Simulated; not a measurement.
# CH₉N₄V: single points with varied inputs

Aim: run CH₉N₄V under a spread of inputs, and see what each costs and gives.

Computed with an electronic-structure code, Gaussian basis. Level: the settings change from run to run.

## Step 1: The relaxed structure

The structure was relaxed beforehand with PBE0-D4 in a triple-zeta def2 set.

SMILES `C[N]=[V]([NH2])([NH2])[NH2]`, 15 atoms, charge 0, spin multiplicity 1.

Atoms are counted from 1 here; the program's logs count them from 0.

Bond lengths: C1–N2 1.412 Å, C1–H7 1.097 Å, C1–H8 1.097 Å, C1–H9 1.097 Å, N2–V3 1.613 Å, V3–N4 1.851 Å, V3–N5 1.851 Å, V3–N6 1.851 Å, N4–H10 1.008 Å, N4–H11 1.011 Å, N5–H12 1.011 Å, N5–H13 1.008 Å, N6–H14 1.011 Å, N6–H15 1.008 Å. Angles: N2–C1–H7 110.9°, N2–C1–H8 110.9°, N2–C1–H9 110.9°, H7–C1–H8 108.0°, H7–C1–H9 108.0°, H8–C1–H9 108.0°, C1–N2–V3 180.0°, N2–V3–N4 108.1°, N2–V3–N5 108.2°, N2–V3–N6 108.2°, N4–V3–N5 110.8°, N4–V3–N6 110.8°, N5–V3–N6 110.8°, V3–N4–H10 125.7°, V3–N4–H11 120.4°, H10–N4–H11 110.4°, V3–N5–H12 120.4°, V3–N5–H13 125.7° and more.

As a file:

```xyz
15
CH9N4V
C    -1.34117    1.13277    1.67704
N    -0.56086    0.47378    0.70135
V     0.33040   -0.27902   -0.41307
N    -0.41457   -1.94592   -0.71761
N     2.05480   -0.44041    0.24017
N     0.30655    0.74207   -1.95682
H    -0.70579    1.57347    2.45463
H    -1.93293    1.93867    1.22656
H    -2.03401    0.43443    2.16168
H    -1.33662   -2.23934   -0.43520
H     0.17739   -2.74969   -0.87589
H     2.84794   -0.32788   -0.37609
H     2.33526   -0.31294    1.19992
H     0.26597    0.29754   -2.86361
H     0.00765    1.70244   -2.02306
```

## Step 2: PBE/6-31G

This run has unrestricted orbitals, the search for lower states set to off.

File in.yaml:

```yaml
crystal:
  periodic: [false, false, false]
  atoms:
    - {symbol: C, position_ang: [-1.341174, 1.132771, 1.677035]}
    - {symbol: N, position_ang: [-0.560862, 0.473784, 0.701351]}
    - {symbol: V, position_ang: [0.330399, -0.279018, -0.413067]}
    - {symbol: N, position_ang: [-0.414572, -1.945924, -0.717609]}
    - {symbol: N, position_ang: [2.054799, -0.440407, 0.240174]}
    - {symbol: N, position_ang: [0.306550, 0.742070, -1.956816]}
    - {symbol: H, position_ang: [-0.705788, 1.573468, 2.454630]}
    - {symbol: H, position_ang: [-1.932928, 1.938674, 1.226556]}
    - {symbol: H, position_ang: [-2.034014, 0.434433, 2.161680]}
    - {symbol: H, position_ang: [-1.336622, -2.239342, -0.435196]}
    - {symbol: H, position_ang: [0.177391, -2.749691, -0.875894]}
    - {symbol: H, position_ang: [2.847940, -0.327880, -0.376089]}
    - {symbol: H, position_ang: [2.335260, -0.312936, 1.199925]}
    - {symbol: H, position_ang: [0.265966, 0.297544, -2.863608]}
    - {symbol: H, position_ang: [0.007653, 1.702444, -2.023060]}
basis:
  gaussian: {orbitals: 6-31G}
magnetization: {spin_polarized: true, initial_magnetization: 0}
hamiltonian: {xc: {name: PBE}}
scf: {lower_state_search: off}
output: {forces: true}
```

Command:

```bash
dft run in.yaml --threads 4 --pin off --events-out ev --progress --plain --max-ram 41984MiB --backend cpu
```

Standard output, cut to the lines that bear on the results:

```text
Functional definition: PBE
  name "PBE"
  cite "Perdew, Burke & Ernzerhof, Phys. Rev. Lett. 77, 3865 (1996) doi:10.1103/PhysRevLett.77.3865"
  parent pbe
[...]
1342 factors; integrals over basis functions are off by at most 2.5e-4 eV
[...]
mean field -32816.08401442 eV, -1205.9688439891 hartree, gradient 1.5e-6 eV, S^2 0.000000; 0 other end points of the search recorded, 0 dependent functions left out
[...]
reference -32816.08410371 eV, -1205.9688472706 hartree; 33, 33 occupied and 59, 59 virtual orbitals, 1342 factors
Total energy: -32816.08410371 eV, -1205.9688472706 hartree
Atom 0 at    -1.341174     1.132771     1.677035 Å, force    -0.155947     0.131797     0.195034 eV/Å
Atom 1 at    -0.560862     0.473784     0.701351 Å, force    -0.417891     0.353033     0.522511 eV/Å
Atom 2 at     0.330399    -0.279018    -0.413067 Å, force     0.681310    -0.575386    -0.852368 eV/Å
Atom 3 at    -0.414572    -1.945924    -0.717609 Å, force     0.066900     0.096842     0.034791 eV/Å
Atom 4 at     2.054799    -0.440407     0.240174 Å, force    -0.104138     0.030618    -0.057120 eV/Å
Atom 5 at     0.306550     0.742070    -1.956816 Å, force    -0.016200    -0.082081     0.089716 eV/Å
Atom 6 at    -0.705788     1.573468     2.454630 Å, force     0.163369     0.181252     0.312373 eV/Å
Atom 7 at    -1.932928     1.938674     1.226556 Å, force    -0.237991     0.303569    -0.091219 eV/Å
Atom 8 at    -2.034014     0.434433     2.161680 Å, force    -0.273573    -0.190788     0.214208 eV/Å
Atom 9 at    -1.336622    -2.239342    -0.435196 Å, force    -0.669133    -0.077661     0.114587 eV/Å
Atom 10 at     0.177391    -2.749691    -0.875894 Å, force     0.428841    -0.486037    -0.182999 eV/Å
Atom 11 at     2.847940    -0.327880    -0.376089 Å, force     0.491271    -0.000939    -0.460752 eV/Å
Atom 12 at     2.335260    -0.312936     1.199925 Å, force     0.085491    -0.017921     0.677708 eV/Å
Atom 13 at     0.265966     0.297544    -2.863608 Å, force     0.057625    -0.338892    -0.578928 eV/Å
Atom 14 at     0.007653     1.702444    -2.023060 Å, force    -0.099932     0.672592     0.062457 eV/Å
Dipole moment:    -0.028618     0.024112     0.035718 e Å
Checks for a lower state left out: stability, starts, cluster_reference, orbital_swaps, neighbouring_geometries, increment
```

It took 2 s on 4 threads of AMD EPYC 7R13, shared host.

Largest force 1.234 eV/Å, dipole 0.25 D, ⟨S²⟩ 0.000.

## Step 3: wPBEh/cc-pVTZ

Options: atoms shaken by 0.08 Å, high accuracy, the search for lower states set to light.

File in.yaml:

```yaml
crystal:
  periodic: [false, false, false]
  atoms:
    - {symbol: C, position_ang: [-1.254910, 1.197138, 1.556737]}
    - {symbol: N, position_ang: [-0.564691, 0.546557, 0.656078]}
    - {symbol: V, position_ang: [0.244713, -0.240932, -0.373443]}
    - {symbol: N, position_ang: [-0.367994, -1.905375, -0.735013]}
    - {symbol: N, position_ang: [2.168475, -0.460366, 0.272255]}
    - {symbol: N, position_ang: [0.435027, 0.833183, -1.900170]}
    - {symbol: H, position_ang: [-0.813674, 1.743511, 2.364577]}
    - {symbol: H, position_ang: [-1.923191, 1.862656, 1.154707]}
    - {symbol: H, position_ang: [-2.015895, 0.294045, 2.138600]}
    - {symbol: H, position_ang: [-1.422486, -2.309522, -0.390870]}
    - {symbol: H, position_ang: [0.177949, -2.856677, -0.957162]}
    - {symbol: H, position_ang: [2.823313, -0.400010, -0.385187]}
    - {symbol: H, position_ang: [2.454851, -0.277536, 1.203746]}
    - {symbol: H, position_ang: [0.297164, 0.213188, -3.003158]}
    - {symbol: H, position_ang: [0.033182, 1.788097, -2.071895]}
basis:
  gaussian: {orbitals: cc-pVTZ}
hamiltonian: {xc: {name: wPBEh}}
accuracy: high
scf: {lower_state_search: light}
output: {forces: true}
```

Command:

```bash
dft run in.yaml --threads 4 --pin off --events-out ev --progress --plain --max-ram 41984MiB --backend cuda --devices 0, --max-vram 37GiB
```

Standard output, cut to the lines that bear on the results:

```text
Functional definition: wPBEh
  name "wPBEh"
  cite "Heyd, Scuseria & Ernzerhof, J. Chem. Phys. 118, 8207 (2003) doi:10.1063/1.1564060"
  cite "Krukau, Vydrov, Izmaylov & Scuseria, J. Chem. Phys. 125, 224106 (2006) doi:10.1063/1.2404663"
  cite "Heyd & Scuseria, J. Chem. Phys. 120, 7274 (2004) doi:10.1063/1.1668634"
  cite "Ernzerhof & Perdew, J. Chem. Phys. 109, 3313 (1998) doi:10.1063/1.476928"
  cite "Perdew, Burke & Ernzerhof, Phys. Rev. Lett. 77, 3865 (1996) doi:10.1103/PhysRevLett.77.3865"
  parent pbe
[...]
6400 factors; integrals over basis functions are off by at most 2.0e-8 eV
154 factors; integrals over basis functions are off by at most 1.4e-9 eV
[...]
mean field -32820.57904512 eV, -1206.1340333207 hartree, gradient 4.1e-8 eV, S^2 0.000000; 0 other end points of the search recorded, 0 dependent functions left out
[...]
Atom 5 at     0.435027     0.833183    -1.900170 Å, force    -1.539091    -1.387688    -4.534133 eV/Å
Atom 6 at    -0.813674     1.743511     2.364577 Å, force     1.164246    -0.008602     0.539835 eV/Å
Atom 7 at    -1.923191     1.862656     1.154707 Å, force    -1.982379     1.704251    -1.294401 eV/Å
Atom 8 at    -2.015895     0.294045     2.138600 Å, force     1.826245     2.643259    -1.203078 eV/Å
Atom 9 at    -1.422486    -2.309522    -0.390870 Å, force     3.867621     1.613317    -1.290059 eV/Å
Atom 10 at     0.177949    -2.856677    -0.957162 Å, force    -1.365420     3.144482     0.678750 eV/Å
Atom 11 at     2.823313    -0.400010    -0.385187 Å, force     3.391813     0.498742    -2.975366 eV/Å
Atom 12 at     2.454851    -0.277536     1.203746 Å, force     0.421611     0.136223     0.471492 eV/Å
Atom 13 at     0.297164     0.213188    -3.003158 Å, force     0.572740     2.605236     4.573654 eV/Å
Atom 14 at     0.033182     1.788097    -2.071895 Å, force     0.602457    -1.420715     0.193602 eV/Å
Dipole moment:    -0.337843     0.026504    -0.011387 e Å
```

Run time: 17 s. Hardware: 1 × H100 (card shared with other runs) with 4 threads of AMD EPYC 7R13, shared host; peak host memory 1.6 GiB.

Largest force 8.339 eV/Å, dipole 1.63 D.

## Step 4: B97/STO-3G

Set apart from the defaults: charge +1, multiplicity 2, atoms shaken by 0.15 Å.

File in.yaml:

```yaml
crystal:
  periodic: [false, false, false]
  atoms:
    - {symbol: C, position_ang: [-1.533214, 1.073541, 1.586350]}
    - {symbol: N, position_ang: [-0.540829, 0.574567, 0.942667]}
    - {symbol: V, position_ang: [0.353430, -0.290469, -0.050284]}
    - {symbol: N, position_ang: [-0.438546, -2.186042, -0.742033]}
    - {symbol: N, position_ang: [2.041547, -0.287659, 0.406882]}
    - {symbol: N, position_ang: [0.380762, 0.770244, -1.750384]}
    - {symbol: H, position_ang: [-0.614111, 1.646893, 2.311843]}
    - {symbol: H, position_ang: [-1.912007, 1.904389, 1.499117]}
    - {symbol: H, position_ang: [-1.936244, 0.611495, 2.190630]}
    - {symbol: H, position_ang: [-1.129188, -2.096966, -0.360384]}
    - {symbol: H, position_ang: [0.374299, -2.649042, -1.040570]}
    - {symbol: H, position_ang: [2.955728, -0.334275, -0.283162]}
    - {symbol: H, position_ang: [2.145376, -0.497628, 1.201109]}
    - {symbol: H, position_ang: [0.341819, 0.449606, -2.839740]}
    - {symbol: H, position_ang: [-0.201771, 1.885029, -1.878634]}
basis:
  gaussian: {orbitals: STO-3G}
total_charge: 1
magnetization: {spin_polarized: true, initial_magnetization: 1}
hamiltonian: {xc: {name: B97}}
output: {forces: true}
```

Command:

```bash
dft run in.yaml --threads 4 --pin off --events-out ev --progress --plain --max-ram 41984MiB --backend cpu
```

Standard output, cut to the lines that bear on the results:

```text
Functional definition: B97
  name "B97"
  cite "Becke, J. Chem. Phys. 107, 8554 (1997) doi:10.1063/1.475007"
[...]
      + integral(e_c_pw_opposite_spin*poly(b97_u_opposite, cos0, cos1, cos2))
720 factors; integrals over basis functions are off by at most 3.2e-4 eV
[...]
mean field -32452.70514772 eV, -1192.6149169451 hartree, gradient 1.7e-5 eV, S^2 0.817215; 3 other end points of the search recorded, 0 dependent functions left out
[...]
reference -32452.70516721 eV, -1192.6149176615 hartree; 33, 32 occupied and 19, 20 virtual orbitals, 720 factors
Total energy: -32452.70516721 eV, -1192.6149176615 hartree
Atom 0 at    -1.533214     1.073541     1.586350 Å, force    12.162271     7.400572    -0.488343 eV/Å
Atom 1 at    -0.540829     0.574567     0.942667 Å, force     6.777478    -7.085565    -8.310464 eV/Å
[...]
Atom 5 at     0.380762     0.770244    -1.750384 Å, force    -3.151867     2.742871    -1.177840 eV/Å
Atom 6 at    -0.614111     1.646893     2.311843 Å, force    -3.317368    -0.848586     0.155342 eV/Å
Atom 7 at    -1.912007     1.904389     1.499117 Å, force    -6.170170    10.898278    -3.714092 eV/Å
Atom 8 at    -1.936244     0.611495     2.190630 Å, force    -9.665301   -11.288579    12.998835 eV/Å
Atom 9 at    -1.129188    -2.096966    -0.360384 Å, force   -23.186434    -0.328441    12.092880 eV/Å
Atom 10 at     0.374299    -2.649042    -1.040570 Å, force     0.865525    -3.090965    -0.815722 eV/Å
Atom 11 at     2.955728    -0.334275    -0.283162 Å, force    -2.951250     0.031323     2.636839 eV/Å
Atom 12 at     2.145376    -0.497628     1.201109 Å, force     4.330516    -4.442285    19.941359 eV/Å
Atom 13 at     0.341819     0.449606    -2.839740 Å, force     0.550249     0.188122     2.658022 eV/Å
Atom 14 at    -0.201771     1.885029    -1.878634 Å, force     2.421589    -4.662501     0.988319 eV/Å
Dipole moment:     0.207693    -0.063443    -0.319154 e Å
```

Run time: 5.5 s. Hardware: 4 threads of AMD EPYC 7R13, shared host.

Largest force 26.239 eV/Å, ⟨S²⟩ 0.817.

## Step 5: r2SCAN0/def2-TZVPP

Set apart from the defaults: D3(BJ) dispersion.

File in.yaml:

```yaml
crystal:
  periodic: [false, false, false]
  atoms:
    - {symbol: C, position_ang: [-1.341174, 1.132771, 1.677035]}
    - {symbol: N, position_ang: [-0.560862, 0.473784, 0.701351]}
    - {symbol: V, position_ang: [0.330399, -0.279018, -0.413067]}
    - {symbol: N, position_ang: [-0.414572, -1.945924, -0.717609]}
    - {symbol: N, position_ang: [2.054799, -0.440407, 0.240174]}
    - {symbol: N, position_ang: [0.306550, 0.742070, -1.956816]}
    - {symbol: H, position_ang: [-0.705788, 1.573468, 2.454630]}
    - {symbol: H, position_ang: [-1.932928, 1.938674, 1.226556]}
    - {symbol: H, position_ang: [-2.034014, 0.434433, 2.161680]}
    - {symbol: H, position_ang: [-1.336622, -2.239342, -0.435196]}
    - {symbol: H, position_ang: [0.177391, -2.749691, -0.875894]}
    - {symbol: H, position_ang: [2.847940, -0.327880, -0.376089]}
    - {symbol: H, position_ang: [2.335260, -0.312936, 1.199925]}
    - {symbol: H, position_ang: [0.265966, 0.297544, -2.863608]}
    - {symbol: H, position_ang: [0.007653, 1.702444, -2.023060]}
basis:
  gaussian: {orbitals: def2-TZVPP}
hamiltonian: {xc: {name: r2SCAN0}, dispersion: d3bj}
```

Command:

```bash
dft run in.yaml --threads 4 --pin off --events-out ev --progress --plain --max-ram 41984MiB --backend cuda --devices 0, --max-vram 37GiB
```

Standard output, cut to the lines that bear on the results:

```text
Warning: the engine holds no damping parameters fitted to this dispersion correction and functional, so the run takes those fitted to r2scan0 beside the three-body term, which d3bj leaves out (hamiltonian.dispersion, under Limitations)
Functional definition: r2SCAN0
  name "r2SCAN0"
  cite "Bursch, Neugebauer, Ehlert & Grimme, J. Chem. Phys. 156, 134105 (2022) doi:10.1063/5.0086040"
  cite "Furness, Kaplan, Ning, Perdew & Sun, J. Phys. Chem. Lett. 11, 8208 (2020) doi:10.1021/acs.jpclett.0c02405"
  cite "Furness, Kaplan, Ning, Perdew & Sun, J. Phys. Chem. Lett. 11, 9248 (2020) doi:10.1021/acs.jpclett.0c03077"
  parent r2scan
[...]
1859 factors; their error is unknown
[...]
mean field -32829.66241386 eV, -1206.4678409650 hartree, gradient 5.2e-5 eV, S^2 0.000000; 0 other end points of the search recorded, 0 dependent functions left out
reference -32829.66242598 eV, -1206.4678414104 hartree; 33, 33 occupied and 312, 312 virtual orbitals, 1859 factors
Total energy: -32829.77791751 eV, -1206.4720856458 hartree
```

Wall time 2.8 s (1 × H100 (card shared with other runs) with 4 threads of AMD EPYC 7R13, shared host); peak host memory 0.91 GiB.

(Continued in part 2 of 2.)
